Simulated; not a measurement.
# As2H4: one molecule under many settings

Aim: run As2H4 under a spread of inputs, and see what each costs and gives.

Computed with an electronic-structure code, Gaussian basis. Level: the settings change from run to run.

### Step 1. The molecule

An earlier PBE0-D4 in a triple-zeta def2 set relaxation fixed the geometry.

6 atoms, charge 0, spin multiplicity 1.

Atoms are counted from 1 here; the program's logs count them from 0.

Bond lengths: As1–As2 2.453 Å, As1–H3 1.525 Å, As1–H4 1.525 Å, As2–H5 1.525 Å, As2–H6 1.525 Å. Angles: As2–As1–H3 92.0°, As2–As1–H4 92.0°, H3–As1–H4 91.0°, As1–As2–H5 92.0°, As1–As2–H6 92.0°, H5–As2–H6 91.0°.

### Step 2. B97/6-31G*

This run has atoms shaken by 0.08 Å, a grid of angular degree 47, finite nuclei.

in.yaml

```yaml
crystal:
  periodic: [false, false, false]
  atoms:
    - {symbol: As, position_ang: [-0.111405, -0.901915, -1.091252]}
    - {symbol: As, position_ang: [0.137194, 0.762681, 0.952429]}
    - {symbol: H, position_ang: [-1.255604, -1.519543, -0.315227]}
    - {symbol: H, position_ang: [-0.997268, 0.081171, -1.471133]}
    - {symbol: H, position_ang: [1.161987, -0.059520, 1.697655]}
    - {symbol: H, position_ang: [1.225260, 1.480371, 0.192339]}
basis:
  gaussian: {orbitals: "6-31G*", final_grid: {core_spheres: 20, valence_spheres: 16, degree: 47}, nuclear_model: gaussian}
hamiltonian: {xc: {name: B97}}
```

Started as:

```console
$ dft run in.yaml --threads 4 --pin off --events-out ev --progress --plain --max-ram 3916MiB
```

Log:

```text
Functional definition: B97
  name "B97"
  cite "Becke, J. Chem. Phys. 107, 8554 (1997) doi:10.1063/1.475007"
  parameter cx = 0.1943
  parameter cx0 = 0.8094
  parameter cx1 = 0.5073
  parameter cx2 = 0.7481
  parameter css0 = 0.1737
  parameter css1 = 2.3487
  parameter css2 = -2.4868
  parameter cos0 = 0.9454
  parameter cos1 = 0.7471
  parameter cos2 = -4.5961
  exchange = spin_sum(e_x_unif_s*poly(b97_u_x, cx0, cx1, cx2)) + cx*exact_x
  correlation = spin_sum(e_c_pw_same_spin*poly(b97_u_same, css0, css1, css2))
      + integral(e_c_pw_opposite_spin*poly(b97_u_opposite, cos0, cos1, cos2))
790 factors; integrals over basis functions are off by at most 4.0e-4 eV
mean field evaluation 1: about -121725.3000 eV, gradient 9.5e0 eV
mean field evaluation 2: about -121725.4795 eV, gradient 4.3e0 eV
mean field evaluation 4: about -121725.5281 eV, gradient 2.6e-1 eV
mean field evaluation 8: about -121725.5533 eV, gradient 1.2e-2 eV
mean field -121725.55331840 eV, -4473.3315759079 hartree, gradient 1.4e-5 eV, S^2 0.000000; 0 other end points of the search recorded, 0 dependent functions left out
reference -121725.55333866 eV, -4473.3315766522 hartree; 35, 35 occupied and 43, 43 virtual orbitals, 790 factors
Total energy: -121725.55333866 eV, -4473.3315766522 hartree
```

Wall time 2.8 s (4 threads of Intel Xeon at 2.50GHz, shared host).

### Step 3. B2PLYP/6-31G*

in.yaml

```yaml
crystal:
  periodic: [false, false, false]
  atoms:
    - {symbol: As, position_ang: [-0.097281, -0.792711, -0.930721]}
    - {symbol: As, position_ang: [0.097554, 0.795029, 0.928719]}
    - {symbol: H, position_ang: [-1.256985, -1.519202, -0.257620]}
    - {symbol: H, position_ang: [-1.065535, 0.118879, -1.677232]}
    - {symbol: H, position_ang: [1.060695, -0.119881, 1.677764]}
    - {symbol: H, position_ang: [1.261541, 1.517886, 0.259090]}
basis:
  gaussian: {orbitals: "6-31G*"}
hamiltonian: {xc: {name: B2PLYP}}
output: {forces: true}
```

The command is unchanged.

Log, cut to the lines that bear on the results:

```text
Functional definition: B2PLYP
  name "B2PLYP"
  cite "Grimme, J. Chem. Phys. 124, 034108 (2006) doi:10.1063/1.2148954"
  cite "Becke, Phys. Rev. A 38, 3098 (1988) doi:10.1103/PhysRevA.38.3098"
  cite "Lee, Yang & Parr, Phys. Rev. B 37, 785 (1988) doi:10.1103/PhysRevB.37.785"
[...]
790 factors; integrals over basis functions are off by at most 5.8e-4 eV
[...]
mean field -121706.59353054 eV, -4472.6348165551 hartree, gradient 4.8e-6 eV, S^2 0.000000; 0 other end points of the search recorded, 0 dependent functions left out
18 core orbitals not correlated: weight in the atoms' cores, before any rotation towards them, 1.000 or more for the frozen orbitals, at most 0.000 for the correlated occupied ones
reference -121706.59366716 eV, -4472.6348215762 hartree; 17, 17 occupied and 43, 43 virtual orbitals, 790 factors
second order -17.07924033 eV of doubles, -0.00000000 eV of singles
[...]
Total energy: -121711.20506205 eV, -4472.8042872126 hartree
Atom 0 at    -0.097281    -0.792711    -0.930721 Å, force     0.039479    -0.112685    -0.124965 eV/Å
Atom 1 at     0.097554     0.795029     0.928719 Å, force    -0.039424     0.113023     0.124650 eV/Å
Atom 2 at    -1.256985    -1.519202    -0.257620 Å, force    -0.068823    -0.079063     0.021816 eV/Å
Atom 3 at    -1.065535     0.118879    -1.677232 Å, force    -0.054460     0.041074    -0.082340 eV/Å
Atom 4 at     1.060695    -0.119881     1.677764 Å, force     0.054402    -0.041271     0.082459 eV/Å
Atom 5 at     1.261541     1.517886     0.259090 Å, force     0.068826     0.078922    -0.021620 eV/Å
Dipole moment:    -0.000035    -0.000289     0.000251 e Å
```

Run time: 5.5 s. Hardware: 4 threads of Intel Xeon at 2.50GHz, shared host.

Largest force 0.173 eV/Å, dipole 0.00 D.

### Step 4. r2SCANh/aug-cc-pVDZ

This run has charge -1, multiplicity 2, D3(BJ) dispersion.

Edit in.yaml of step 3 so:

```diff
@@ -10,4 +10,6 @@
 basis:
-  gaussian: {orbitals: "6-31G*"}
-hamiltonian: {xc: {name: B2PLYP}}
-output: {forces: true}
+  gaussian: {orbitals: aug-cc-pVDZ}
+total_charge: -1
+magnetization: {spin_polarized: true, initial_magnetization: 1}
+hamiltonian: {xc: {name: r2SCANh}, dispersion: d3bj}
+scf: {omitted_lower_state_checks: [starts]}
```

Same command.

Log, cut to the lines that bear on the results:

```text
Warning: the engine holds no damping parameters fitted to this dispersion correction and functional, so the run takes those fitted to r2scanh beside the three-body term, which d3bj leaves out (hamiltonian.dispersion, under Limitations)
Functional definition: r2SCANh
  name "r2SCANh"
  cite "Bursch, Neugebauer, Ehlert & Grimme, J. Chem. Phys. 156, 134105 (2022) doi:10.1063/5.0086040"
  cite "Furness, Kaplan, Ning, Perdew & Sun, J. Phys. Chem. Lett. 11, 8208 (2020) doi:10.1021/acs.jpclett.0c02405"
  cite "Furness, Kaplan, Ning, Perdew & Sun, J. Phys. Chem. Lett. 11, 9248 (2020) doi:10.1021/acs.jpclett.0c03077"
  parent r2scan
[...]
1184 factors; integrals over basis functions are off by at most 7.7e-4 eV
[...]
mean field -121745.00602573 eV, -4474.0464497165 hartree, gradient 6.8e-6 eV, S^2 0.753800; 0 other end points of the search recorded, 0 dependent functions left out
reference -121745.00606082 eV, -4474.0464510061 hartree; 36, 35 occupied and 72, 73 virtual orbitals, 1184 factors
Total energy: -121745.04084067 eV, -4474.0477291420 hartree
Checks for a lower state left out: starts
```

Wall time 14 s (4 threads of Intel Xeon at 2.50GHz, shared host).

⟨S²⟩ 0.754.

### Step 5. r2SCAN0/def2-mTZVPP

Options: coordinates scaled by 1.25, D3(BJ) dispersion.

in.yaml

```yaml
crystal:
  periodic: [false, false, false]
  atoms:
    - {symbol: As, position_ang: [-0.121601, -0.990889, -1.163401]}
    - {symbol: As, position_ang: [0.121943, 0.993786, 1.160899]}
    - {symbol: H, position_ang: [-1.571231, -1.899002, -0.322025]}
    - {symbol: H, position_ang: [-1.331918, 0.148599, -2.096541]}
    - {symbol: H, position_ang: [1.325869, -0.149851, 2.097205]}
    - {symbol: H, position_ang: [1.576926, 1.897357, 0.323863]}
basis:
  gaussian: {orbitals: def2-mTZVPP}
hamiltonian: {xc: {name: r2SCAN0}, dispersion: d3bj}
scf: {omitted_lower_state_checks: [starts]}
output: {forces: true}
```

Launched as before.

Log, cut to the lines that bear on the results:

```text
Warning: the engine holds no damping parameters fitted to this dispersion correction and functional, so the run takes those fitted to r2scan0 beside the three-body term, which d3bj leaves out (hamiltonian.dispersion, under Limitations)
Functional definition: r2SCAN0
  name "r2SCAN0"
  cite "Bursch, Neugebauer, Ehlert & Grimme, J. Chem. Phys. 156, 134105 (2022) doi:10.1063/5.0086040"
  cite "Furness, Kaplan, Ning, Perdew & Sun, J. Phys. Chem. Lett. 11, 8208 (2020) doi:10.1021/acs.jpclett.0c02405"
  cite "Furness, Kaplan, Ning, Perdew & Sun, J. Phys. Chem. Lett. 11, 9248 (2020) doi:10.1021/acs.jpclett.0c03077"
  parent r2scan
[...]
934 factors; integrals over basis functions are off by at most 9.9e-4 eV
[...]
mean field -121742.09690686 eV, -4473.9395415701 hartree, gradient 1.7e-5 eV, S^2 0.000000; 0 other end points of the search recorded, 0 dependent functions left out
[...]
reference -121742.09691330 eV, -4473.9395418067 hartree; 35, 35 occupied and 57, 57 virtual orbitals, 934 factors
Total energy: -121742.13821923 eV, -4473.9410597718 hartree
Atom 0 at    -0.121601    -0.990889    -1.163401 Å, force    -4.102702     1.662988     1.367037 eV/Å
Atom 1 at     0.121943     0.993786     1.160899 Å, force     4.100976    -1.677486    -1.354526 eV/Å
Atom 2 at    -1.571231    -1.899002    -0.322025 Å, force     2.400610     1.599599    -1.384075 eV/Å
Atom 3 at    -1.331918     0.148599    -2.096541 Å, force     1.992710    -1.890454     1.640869 eV/Å
Atom 4 at     1.325869    -0.149851     2.097205 Å, force    -1.981819     1.897541    -1.645919 eV/Å
Atom 5 at     1.576926     1.897357     0.323863 Å, force    -2.409775    -1.592188     1.376614 eV/Å
Dipole moment:     0.000009     0.000076    -0.000066 e Å
Checks for a lower state left out: starts
```

Run time: 5.5 s. Hardware: 4 threads of Intel Xeon at 2.50GHz, shared host.

Largest force 4.633 eV/Å, dipole 0.00 D.

### Step 6. All runs side by side

```csv
level,charge,multiplicity,geometry,functions,energy (eV),time
B97/6-31G*,0,1,shaken,78,-121725.553,2.8 s
B2PLYP/6-31G*,0,1,relaxed,78,-121711.205,5.5 s
r2SCANh/aug-cc-pVDZ,-1,2,relaxed,108,-121745.041,14 s
r2SCAN0/def2-mTZVPP,0,1,scaled,92,-121742.138,5.5 s
```

### Step 7. Summary of results

| quantity | value |
| --- | --- |
| runs | 4 |
| quickest | B97/6-31G*, 2.8 s |
| slowest | r2SCANh/aug-cc-pVDZ, 14 s |

In words: The runs differ in state or geometry as well as level, so their energies can't be set against each other. Run time spans a factor of 5, from B97/6-31G* to r2SCANh/aug-cc-pVDZ. The jobs differ in tasks and options as well as level. At the PBE0-D4/def2-TZVP geometry and in the same state, runs without warnings or point charges leave forces up to 0.17 eV/Å (B2PLYP/6-31G*), against 4.6 eV/Å where the atoms were moved.
